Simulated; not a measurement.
# AlGeN (triplet): one geometry, many settings at a displaced geometry (v2)

Aim: run AlGeN (triplet) at one geometry under a spread of methods and options, and see what each costs and gives.

Method: the settings change from run to run; program: unnamed code, Gaussian basis.

21 further runs of the same task are left out: 8 that didn't finish, 13 set aside as unsound or not needed. Runs told in other sessions of the task aren't counted.

### 1 What is computed

The geometry is a PBE0/def2-TZVP stationary point (not a proven minimum) with its atoms shifted at random (size 0.100 Å). No spin-orbit coupling is included. The filled d shell of Ge may be among the frozen orbitals whatever the setting's name suggests.

3 atoms, charge 0, spin multiplicity 3.

Atoms are counted from 1 here; the program's logs count them from 0.

Bond lengths: Al1–Ge2 2.632 Å, Ge2–N3 1.815 Å. Angles: Al1–Ge2–N3 125.1°.

### 2 HF (UHF)/6-31G

in.yaml

```yaml
crystal:
  periodic: [false, false, false]
  atoms:
    - {symbol: Al, position_ang: [0.116279, -0.271029, 2.122967]}
    - {symbol: Ge, position_ang: [-0.048595, 0.282144, -0.444785]}
    - {symbol: N, position_ang: [0.028025, -0.941133, -1.782844]}
basis:
  gaussian: {orbitals: 6-31G}
magnetization: {spin_polarized: true, initial_magnetization: 2}
hamiltonian: {xc: hf}
output: {forces: true, orbitals: {seedname: orbitals}}
```

Command:

```console
$ dft run in.yaml --threads 1 --pin off --events-out ev --progress --plain --max-ram 2393MiB
```

Output, cut to the lines that bear on the results:

```text
Functional definition: HF
  name "HF"
  cite "Fock, Z. Phys. 61, 126 (1930) doi:10.1007/BF01340294"
  parent pbe
[...]
523 factors; integrals over basis functions are off by at most 3.8e-4 eV
[...]
mean field -64524.86302751 eV, -2371.2449797381 hartree, gradient 4.0e-8 eV, S^2 2.915510; 9 other end points of the search recorded, 0 dependent functions left out
[...]
reference -64524.86302751 eV, -2371.2449797381 hartree; 27, 25 occupied and 24, 26 virtual orbitals, 523 factors
Total energy: -64524.86302751 eV, -2371.2449797381 hartree
Atom 0 at     0.116279    -0.271029     2.122967 Å, force     0.021469    -0.128792     0.185657 eV/Å
Atom 1 at    -0.048595     0.282144    -0.444785 Å, force    -0.147605     2.020462     1.697119 eV/Å
Atom 2 at     0.028025    -0.941133    -1.782844 Å, force     0.126136    -1.891669    -1.882777 eV/Å
Dipole moment:    -0.023203     0.145807     0.752463 e Å
```

It took 22 s on 1 thread of Arm Neoverse N1, shared host.

From the report: ⟨S²⟩ of the determinant 2.916 (pure triplet: 2.00). The determinant of HF (⟨S²⟩ 2.92) is far from a pure spin state, so its energy mixes those of several spin states; that is harmless only where they are near-degenerate.

### 3 NEVPT2(2,7)/STO-3G

in.yaml

```yaml
crystal:
  periodic: [false, false, false]
  atoms:
    - {symbol: Al, position_ang: [0.116279, -0.271029, 2.122967]}
    - {symbol: Ge, position_ang: [-0.048595, 0.282144, -0.444785]}
    - {symbol: N, position_ang: [0.028025, -0.941133, -1.782844]}
basis:
  gaussian: {orbitals: STO-3G}
magnetization: {spin_polarized: false, initial_magnetization: 2}
correlation: {method: sc_nevpt2, electrons: outside_noble_gas, active_space: {window: {electrons: 2, orbitals: 7}}}
```

Launched as before.

Output, cut to the lines that bear on the results:

```text
Functional definition: HF
  name "HF"
  cite "Fock, Z. Phys. 61, 126 (1930) doi:10.1007/BF01340294"
  parent pbe
[...]
334 factors; integrals over basis functions are off by at most 5.9e-5 eV
[...]
mean field -63792.67373638 eV, -2344.3375195845 hartree, gradient 2.7e-6 eV, S^2 2.000000; 21 other end points of the search recorded, 0 dependent functions left out
reference -63792.67373638 eV, -2344.3375195845 hartree; 27, 25 occupied and 5, 7 virtual orbitals, 334 factors
state -63792.67640628 eV, -2344.3376177016 hartree
state -63792.67640628 eV, -2344.3376177016 hartree; corrected -63794.00665992 eV, -2344.3865036214 hartree
state -63792.07912271 eV, -2344.3156679353 hartree
state -63792.07912271 eV, -2344.3156679353 hartree; corrected -63794.52638366 eV, -2344.4056031166 hartree
state -63792.07912271 eV, -2344.3156679353 hartree; corrected -63794.52638366 eV, -2344.4056031166 hartree
the orbitals are reached from a further start. From the first start the search ends at -63792.67640628 eV, -2344.3376177016 hartree
WARN: the results are in doubt because another end's mean lies 0.597 eV lower, and its corrected mean 0.520 eV higher
Total energy: -63794.52638366 eV, -2344.4056031166 hartree
In doubt: another end's mean lies 0.597 eV lower, and its corrected mean 0.520 eV higher
```

Run time: 10 s. Hardware: 1 thread of Arm Neoverse N1, shared host.

From the report: 29 determinants; active occupations 1.00, 1.00, 0.00, 0.00, 0.00, 0.00, 0.00. Mind the lines of doubt at the end of the log.

### 4 MRCISD+Q(4,5)/STO-3G

in.yaml, as its differences from that of step 3:

```diff
@@ -9,2 +9,2 @@
 magnetization: {spin_polarized: false, initial_magnetization: 2}
-correlation: {method: sc_nevpt2, electrons: outside_noble_gas, active_space: {window: {electrons: 2, orbitals: 7}}}
+correlation: {method: fic_mrcisd_q, electrons: all, active_space: {window: {electrons: 4, orbitals: 5}}}
```

The command is unchanged.

Output, cut to the lines that bear on the results:

```text
Functional definition: HF
  name "HF"
  cite "Fock, Z. Phys. 61, 126 (1930) doi:10.1007/BF01340294"
  parent pbe
[...]
334 factors; integrals over basis functions are off by at most 5.9e-5 eV
[...]
mean field -63792.67373638 eV, -2344.3375195845 hartree, gradient 2.7e-6 eV, S^2 2.000000; 21 other end points of the search recorded, 0 dependent functions left out
reference -63792.67373638 eV, -2344.3375195845 hartree; 27, 25 occupied and 5, 7 virtual orbitals, 334 factors
state -63794.44908711 eV, -2344.4027625207 hartree
contracted CI cycle   1: correlation 0.00000000 eV, 0.0000000000 hartree, residual 1.00e1 eV
contracted CI cycle   2: correlation -2.15335493 eV, -0.0791343341 hartree, residual 2.77e0 eV
contracted CI cycle   3: correlation -2.32826031 eV, -0.0855619884 hartree, residual 7.76e-1 eV
[...]
contracted CI cycle   9: correlation -2.14125276 eV, -0.0786895876 hartree, residual 7.26e-2 eV
contracted CI cycle  10: correlation -2.14137634 eV, -0.0786941291 hartree, residual 3.84e-2 eV
contracted CI cycle  11: correlation -2.14140843 eV, -0.0786953084 hartree, residual 2.31e-2 eV
contracted CI cycle  12: correlation -2.14142029 eV, -0.0786957443 hartree, residual 1.34e-2 eV
contracted CI cycle  13: correlation -2.14142420 eV, -0.0786958879 hartree, residual 7.45e-3 eV
contracted CI cycle  14: correlation -2.14142543 eV, -0.0786959331 hartree, residual 4.19e-3 eV
contracted CI cycle  15: correlation -2.14142587 eV, -0.0786959490 hartree, residual 2.36e-3 eV
state -63793.34041847 eV, -2344.3620196995 hartree; corrected -63795.75614836 eV, -2344.4507961356 hartree
state -63794.44908711 eV, -2344.4027625207 hartree; corrected -63797.02076064 eV, -2344.4972697797 hartree
the orbitals are reached from a further start. From the first start the search ends at -63793.34022736 eV, -2344.3620126765 hartree
Total energy: -63797.02076064 eV, -2344.4972697797 hartree
```

Wall time 14 s (1 thread of Arm Neoverse N1, shared host).

From the report: 52 determinants; active occupations 1.47, 1.21, 0.79, 0.53, 0.00.

### 5 MP2 on ROHF/6-31G

in.yaml, as its differences from that of step 4:

```diff
@@ -7,4 +7,6 @@
 basis:
-  gaussian: {orbitals: STO-3G}
+  gaussian: {orbitals: 6-31G}
 magnetization: {spin_polarized: false, initial_magnetization: 2}
-correlation: {method: fic_mrcisd_q, electrons: all, active_space: {window: {electrons: 4, orbitals: 5}}}
+correlation: {method: mp2, electrons: outside_noble_gas}
+accuracy: high
+output: {forces: true}
```

The command is unchanged.

Output, cut to the lines that bear on the results:

```text
Functional definition: HF
  name "HF"
  cite "Fock, Z. Phys. 61, 126 (1930) doi:10.1007/BF01340294"
  parent pbe
[...]
948 factors; integrals over basis functions are off by at most 4.3e-9 eV
[...]
mean field -64524.02111665 eV, -2371.2140400844 hartree, gradient 3.7e-8 eV, S^2 2.000000; 19 other end points of the search recorded, 0 dependent functions left out
[...]
unrestricted determinant -64524.63607297 eV, -2371.2366393124 hartree, S^2 3.2398
20 core orbitals not correlated: weight in the atoms' cores, before any rotation towards them, 0.995 or more for the frozen orbitals, at most 0.007 for the correlated occupied ones
reference -64524.02111665 eV, -2371.2140400844 hartree; 7, 5 occupied and 24, 26 virtual orbitals, 948 factors
second order -3.38420832 eV of doubles, -0.08325319 eV of singles
[...]
Total energy: -64527.48857816 eV, -2371.3414669446 hartree
Atom 0 at     0.116279    -0.271029     2.122967 Å, force     0.054503    -0.224784     0.739001 eV/Å
Atom 1 at    -0.048595     0.282144    -0.444785 Å, force    -0.147479     1.618991     0.648367 eV/Å
Atom 2 at     0.028025    -0.941133    -1.782844 Å, force     0.092976    -1.394207    -1.387369 eV/Å
Dipole moment:     0.028156    -0.006776     0.668240 e Å
```

Wall time 27 s (1 thread of Arm Neoverse N1, shared host).

### 6 CISD/cc-pVDZ

in.yaml, as its differences from that of step 5:

```diff
@@ -7,6 +7,5 @@
 basis:
-  gaussian: {orbitals: 6-31G}
+  gaussian: {orbitals: cc-pVDZ}
 magnetization: {spin_polarized: false, initial_magnetization: 2}
-correlation: {method: mp2, electrons: outside_noble_gas}
+correlation: {active_space: {ras: {orbitals: [5, 2, 32], electrons: 12, max_holes: 2, max_particles: 2}, fixed_orbitals: true}}
 accuracy: high
-output: {forces: true}
```

The command is unchanged.

Output, cut to the lines that bear on the results:

```text
Functional definition: HF
  name "HF"
  cite "Fock, Z. Phys. 61, 126 (1930) doi:10.1007/BF01340294"
  parent pbe
[...]
1200 factors; integrals over basis functions are off by at most 4.4e-9 eV
[...]
mean field -64533.48309319 eV, -2371.5617613089 hartree, gradient 3.0e-8 eV, S^2 2.000000; 19 other end points of the search recorded, 0 dependent functions left out
reference -64533.48309319 eV, -2371.5617613089 hartree; 27, 25 occupied and 32, 34 virtual orbitals, 1200 factors
state -64539.93545214 eV, -2371.7988811265 hartree
Total energy: -64539.93545214 eV, -2371.7988811265 hartree
```

It took 41 s on 1 thread of Arm Neoverse N1, shared host.

From the report: 114,358 determinants.

### 7 NEVPT2(6,6)/STO-3G

in.yaml

```yaml
crystal:
  periodic: [false, false, false]
  atoms:
    - {symbol: Al, position_ang: [0.116279, -0.271029, 2.122967]}
    - {symbol: Ge, position_ang: [-0.048595, 0.282144, -0.444785]}
    - {symbol: N, position_ang: [0.028025, -0.941133, -1.782844]}
basis:
  gaussian: {orbitals: STO-3G}
magnetization: {spin_polarized: false, initial_magnetization: 2}
correlation: {method: sc_nevpt2, electrons: all, active_space: {window: {electrons: 6, orbitals: 6}}}
scf: {lower_state_search: off}
```

The command is unchanged.

Output, cut to the lines that bear on the results:

```text
Functional definition: HF
  name "HF"
  cite "Fock, Z. Phys. 61, 126 (1930) doi:10.1007/BF01340294"
  parent pbe
[...]
334 factors; integrals over basis functions are off by at most 5.9e-5 eV
[...]
mean field -63792.07784441 eV, -2344.3156209589 hartree, gradient 1.2e-6 eV, S^2 2.000000; 0 other end points of the search recorded, 0 dependent functions left out
reference -63792.07784441 eV, -2344.3156209589 hartree; 27, 25 occupied and 5, 7 virtual orbitals, 334 factors
state -63795.34210628 eV, -2344.4355803697 hartree
state -63795.34210628 eV, -2344.4355803697 hartree; corrected -63796.42009478 eV, -2344.4751957165 hartree
Total energy: -63796.42009478 eV, -2344.4751957165 hartree
Checks for a lower state left out: stability, starts, cluster_reference, orbital_swaps, neighbouring_geometries, increment
```

Run time: 1.2 s. Hardware: 1 thread of Arm Neoverse N1, shared host.

From the report: 208 determinants; active occupations 1.95, 1.52, 1.22, 0.78, 0.48, 0.05.

### 8 CISD/def2-SVPD

in.yaml

```yaml
crystal:
  periodic: [false, false, false]
  atoms:
    - {symbol: Al, position_ang: [0.116279, -0.271029, 2.122967]}
    - {symbol: Ge, position_ang: [-0.048595, 0.282144, -0.444785]}
    - {symbol: N, position_ang: [0.028025, -0.941133, -1.782844]}
basis:
  gaussian: {orbitals: def2-SVPD}
magnetization: {spin_polarized: false, initial_magnetization: 2}
correlation: {active_space: {ras: {orbitals: [5, 2, 55], electrons: 12, max_holes: 2, max_particles: 2}, fixed_orbitals: true}}
accuracy: high
scf: {lower_state_search: full}
output: {forces: true}
```

Launched as before.

Output, cut to the lines that bear on the results:

```text
Functional definition: HF
  name "HF"
  cite "Fock, Z. Phys. 61, 126 (1930) doi:10.1007/BF01340294"
  parent pbe
[...]
1490 factors; integrals over basis functions are off by at most 4.0e-9 eV
[...]
mean field -64523.70455454 eV, -2371.2024066416 hartree, gradient 1.1e-8 eV, S^2 2.000000; 25 other end points of the search recorded, 0 dependent functions left out
reference -64523.70455454 eV, -2371.2024066416 hartree; 27, 25 occupied and 55, 57 virtual orbitals, 1490 factors
state -64530.41814941 eV, -2371.4491267026 hartree
[...]
Total energy: -64530.41814941 eV, -2371.4491267026 hartree
Atom 0 at     0.116279    -0.271029     2.122967 Å, force     0.040423    -0.238709     0.359479 eV/Å
Atom 1 at    -0.048595     0.282144    -0.444785 Å, force    -0.099207     0.955410     0.085960 eV/Å
Atom 2 at     0.028025    -0.941133    -1.782844 Å, force     0.058784    -0.716701    -0.445439 eV/Å
Dipole moment:     0.020519     0.056749     0.648594 e Å
```

It took 2.4 min on 1 thread of Arm Neoverse N1, shared host; peak memory 0.58 GiB.

From the report: 335,740 determinants.

### 9 NEVPT2(2,8)/cc-pVDZ

in.yaml

```yaml
crystal:
  periodic: [false, false, false]
  atoms:
    - {symbol: Al, position_ang: [0.116279, -0.271029, 2.122967]}
    - {symbol: Ge, position_ang: [-0.048595, 0.282144, -0.444785]}
    - {symbol: N, position_ang: [0.028025, -0.941133, -1.782844]}
basis:
  gaussian: {orbitals: cc-pVDZ}
magnetization: {spin_polarized: false, initial_magnetization: 2}
correlation: {method: sc_nevpt2, electrons: outside_noble_gas, active_space: {window: {electrons: 2, orbitals: 8}}}
scf: {lower_state_search: light}
```

The command is unchanged.

Output, cut to the lines that bear on the results:

```text
Functional definition: HF
  name "HF"
  cite "Fock, Z. Phys. 61, 126 (1930) doi:10.1007/BF01340294"
  parent pbe
[...]
647 factors; integrals over basis functions are off by at most 6.4e-4 eV
[...]
mean field -64533.48293291 eV, -2371.5617554185 hartree, gradient 2.3e-6 eV, S^2 2.000000; 18 other end points of the search recorded, 0 dependent functions left out
reference -64533.48293291 eV, -2371.5617554185 hartree; 27, 25 occupied and 32, 34 virtual orbitals, 647 factors
state -64533.71414167 eV, -2371.5702521837 hartree
state -64533.71414167 eV, -2371.5702521837 hartree; corrected -64539.12093174 eV, -2371.7689480542 hartree
state -64533.20629688 eV, -2371.5515892320 hartree
state -64533.20629688 eV, -2371.5515892320 hartree; corrected -64540.38693186 eV, -2371.8154727004 hartree
state -64533.20629688 eV, -2371.5515892320 hartree; corrected -64540.38693186 eV, -2371.8154727004 hartree
WARN: 4 active orbitals are nearly empty or full. The corrections depend on them more than the energy does, and are more stable in an active space without them
WARN: the results are in doubt because another end's mean lies 0.508 eV lower, and its corrected mean 1.266 eV higher
Total energy: -64540.38693186 eV, -2371.8154727004 hartree
In doubt: another end's mean lies 0.508 eV lower, and its corrected mean 1.266 eV higher
```

It took 3.2 min on 1 thread of Arm Neoverse N1, shared host.

From the report: 64 determinants; active occupations 1.00, 1.00, 0.00, 0.00, 0.00, 0.00, 0.00, 0.00. Mind the lines of doubt at the end of the log.

### 10 The runs in one table

 † marks a result that the program doubts.

| level | correlated | functions | energy (eV) | time |
| --- | --- | --- | --- | --- |
| HF (UHF)/6-31G |  | 51 | -64524.8630 | 22 s |
| NEVPT2(2,7)/STO-3G † | outside noble gas | 32 | -63794.5264 | 10 s |
| MRCISD+Q(4,5)/STO-3G | all | 32 | -63797.0208 | 14 s |
| MP2 on ROHF/6-31G | outside noble gas | 51 | -64527.4886 | 27 s |
| CISD/cc-pVDZ | outside noble gas | 59 | -64539.9355 | 41 s |
| NEVPT2(6,6)/STO-3G | all | 32 | -63796.4201 | 1.2 s |
| CISD/def2-SVPD | outside noble gas | 82 | -64530.4181 | 2.4 min |
| NEVPT2(2,8)/cc-pVDZ † | outside noble gas | 59 | -64540.3869 | 3.2 min |

### 11 What came out

| quantity | value |
| --- | --- |
| runs | 8 |
| quickest | NEVPT2(6,6)/STO-3G, 1.2 s |
| slowest | NEVPT2(2,8)/cc-pVDZ †, 3.2 min |

**Reading.** Total energies in different bases, with other cores or another treatment of relativity can't be set against each other. «valence» and «outside noble gas» are the program's key words; the logs give how many orbitals each freezes, and for Ga to Kr the 3d shell needn't follow the word's plain sense. NEVPT2(2,8)/cc-pVDZ † took 154 times as long as NEVPT2(6,6)/STO-3G; the jobs differ in more than the method.
